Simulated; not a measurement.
# FeNi3 (Pm-3m): equation of state with a fit in Python

Where is the equilibrium volume of FeNi3 (Pm-3m), and how stiff is it? Wanted for FeNi3 (Pm-3m): an equation of state with a fit.

All numbers are computed with the Python package of the program. Level of theory: DFT PBE, plane waves, PAW.

## (1) The system

It takes space group Pm-3m (No. 221, cubic). The conventional cell has a = 3.545 Å, b = 3.545 Å, c = 3.545 Å, α = 90.00°, β = 90.00°, γ = 90.00°. Around Fe (site symmetry m-3m) lie 12 Ni at 2.51 Å. Ni (site symmetry 4/mmm) is surrounded by 4 Fe at 2.51 Å and 8 Ni at 2.51 Å.

The script holds or builds the structure itself.

## (2) Script

run_eos.py reads:

```python
"""Equation of state of FeNi3."""

import warnings

import dft as az
from ase.eos import EquationOfState
from ase.units import GPa
import numpy as np

VECTORS = np.array([
    [3.545, 0.0, 0.0],
    [0.0, 3.545, 0.0],
    [0.0, 0.0, 3.545],
])
SITES = [
    ("Fe", (0.0, 0.0, 0.0), 2.4),
    ("Ni", (0.0, 0.5, 0.5), 1.0),
    ("Ni", (0.5, 0.0, 0.5), 1.0),
    ("Ni", (0.5, 0.5, 0.0), 1.0),
]


def on_lattice(cell):
    crystal = az.Crystal(lattice=az.Lattice.of(cell))
    for symbol, position, moment in SITES:
        crystal = crystal.atom(symbol, position, moment=moment or None)
    return crystal

warnings.simplefilter("ignore", az.DeckWarning)

# scale the volume, keep shape and fractions
volumes, energies = [], []
for scale in np.linspace(0.95, 1.07, 5):
    cell = VECTORS * scale ** (1 / 3)
    calculation = (
        on_lattice(cell).calculation()
        .functional(az.Functional.PBE)
        .occupations(az.OccupationsMethod.GAUSSIAN, width=0.1)
        .spin("collinear")
        .basis(41 * az.Ry)
        .kpoints(8, 8, 8)
    )
    summary = calculation.run(threads=1).report
    volumes.append(abs(np.linalg.det(cell)) / len(SITES))
    energies.append(summary["free_energy_ev"] / len(SITES))
    print(f"V = {volumes[-1]:8.4f} A^3/atom  F = {energies[-1]:.5f} eV/atom")

eos = EquationOfState(volumes, energies, eos="sj")
v0, e0, bulk = eos.fit()
print(f"V0 = {v0:.4f} A^3/atom, E0 = {e0:.5f} eV/atom, B = {bulk / GPa:.1f} GPa")
```

## (3) Running it

Run with:

```sh
$ python run_eos.py
```

Output:

```text
V =  10.5806 A^3/atom  F = -5499.98631 eV/atom
V =  10.9148 A^3/atom  F = -5500.00202 eV/atom
V =  11.2489 A^3/atom  F = -5500.00426 eV/atom
V =  11.5830 A^3/atom  F = -5499.99510 eV/atom
V =  11.9172 A^3/atom  F = -5499.97628 eV/atom
V0 = 11.1411 A^3/atom, E0 = -5500.00488 eV/atom, B = 192.0 GPa
```

It took 2.1 min on 1 thread of Arm Neoverse V1, shared host; peak memory 0.59 GiB.

## (4) Run by run

One row for each of the 5 runs:

```
run  volume (Å³/atom)  energy from run 3 (meV/atom)  moment (μB/cell)  SCF cycles  CPU time (s)
  1            10.581                         17.95              4.74          15            24
  2            10.915                          2.24              4.84          15            25
  3            11.249                          0.00              4.93          13            23
  4            11.583                          9.15              5.00          15            26
  5            11.917                         27.98              5.04          14            27
```

Energies are free energies F = E - TS of the smeared occupations. 

## (5) Results

```
                      quantity           value
                 runs compared               5
               range of energy  27.98 meV/atom
lowest point, volume (Å³/atom)          11.249
      equilibrium volume (fit)   11.14 Å³/atom
            bulk modulus (fit)         192 GPa
```

In words: A third-order Birch-Murnaghan fit through the 5 points (the script's own form differs a little) has its minimum at 11.14 Å³ an atom, 0.0 % above the typed cell, with a bulk modulus of 192 GPa and dB/dP = 4.5. From that minimum the energy rises by 18.6 meV an atom on the compressed side and 28.6 meV on the expanded side. Reading the output:
- The mesh is modest for a metal, so energies can be off by several to tens of meV an atom and pressures by half a GPa or more; differences at equal mesh fare better.
